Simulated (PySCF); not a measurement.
# 1,4-difluorobenzene (C6H4F2): NMR shifts

Aim: predict the NMR shifts of 1,4-difluorobenzene (C6H4F2) (`Fc1ccc(F)cc1`).

Programs: PySCF 2.14.0, with density-fitted response routines of our own. Each step states its level of theory. These are calculated values for one molecule in the gas phase, unless marked as measured. Atoms are numbered from 0 throughout.

## Step 1: Starting geometry

12 atoms, charge 0, multiplicity 1; geometry from: GFN2-xTB.

Bonds of the start (Å): F0–C1 1.35, C1–C2 1.38, C2–C3 1.38, C3–C4 1.38, C4–F5 1.35, C4–C6 1.38, C6–C7 1.38, C7–C1 1.38, C2–H8 1.08, C3–H9 1.08, C6–H10 1.08, C7–H11 1.08.

## Step 2: NMR shieldings: PBE0/pcSseg-1

What the job is given:

```
{"job": {"kind": "nmr", "xc": "PBE0", "basis": "pcSseg-1"}, "charge": 0, "multiplicity": 1}
F     -2.684226    -0.349174    -0.070435
C     -1.348566    -0.175099    -0.036247
C     -0.529338    -1.290477    -0.015920
C      0.841741    -1.112343     0.018728
C      1.349137     0.175263     0.031167
F      2.685041     0.347970     0.064079
C      0.529696     1.290601     0.011389
C     -0.841700     1.112829    -0.022658
H     -0.964899    -2.276735    -0.026956
H      1.513008    -1.955695     0.036231
H      0.965534     2.276585     0.022552
H     -1.514231     1.955590    -0.037957
```

Level: GIAO PBE0/pcSseg-1 NMR shielding, non-relativistic, gas phase.

What will the session give for the following? ¹³C shifts against TMS (PBE0/pcSseg-1, means over atoms taken as alike); ¹H shifts against TMS (PBE0/pcSseg-1, means over atoms taken as alike); ¹⁹F shifts against CFCl3 (PBE0/pcSseg-1, means over atoms taken as alike). Wanted: ¹³C shifts against TMS; ¹H shifts against TMS; ¹⁹F shifts against CFCl3.

**Answer**, as computed:

| quantity | value |
| --- | --- |
| ¹³C shifts against TMS (PBE0/pcSseg-1, means over atoms taken as alike) | 168.3, 122.6 ppm |
| ¹H shifts against TMS (PBE0/pcSseg-1, means over atoms taken as alike) | 7.34 ppm |
| ¹⁹F shifts against CFCl3 (PBE0/pcSseg-1, means over atoms taken as alike) | -122.5 ppm |
| measured, and computed on the same scale | F0 δ -120.1, -122.5 ppm |

At PBE0/pcSseg-1: The largest span, 188 ppm, is at C2, C3, C6, C7, where the paramagnetic term is -192 ppm. The one measured ¹⁹F shift is missed by -2.4 ppm (computed less measured, unscaled). Vibration, temperature and solvent are missing from the calculation, and it holds one conformer, so part of the miss against the measured shifts is not the functional's. NICS(1)zz of -27 ppm above the planar ring from C1 marks a diatropic (aromatic) ring current.

**Sources of the measured values.**

G. Saielli, R. Bini, A. Bagno, Computational 19F NMR. 2. Organic compounds, RSC Adv. 2014, ESI (exp. from Berger-Braun-Kalinowski 1994 and Everett 1995) reports: ¹⁹F shift of F0, F5 against CFCl3 (phase not stated) -120.1 ppm.

Timing: the PBE0/pcSseg-1 NMR shielding run behind this (12 atoms in its input) needed 17 s of wall time on one thread (processor not recorded).
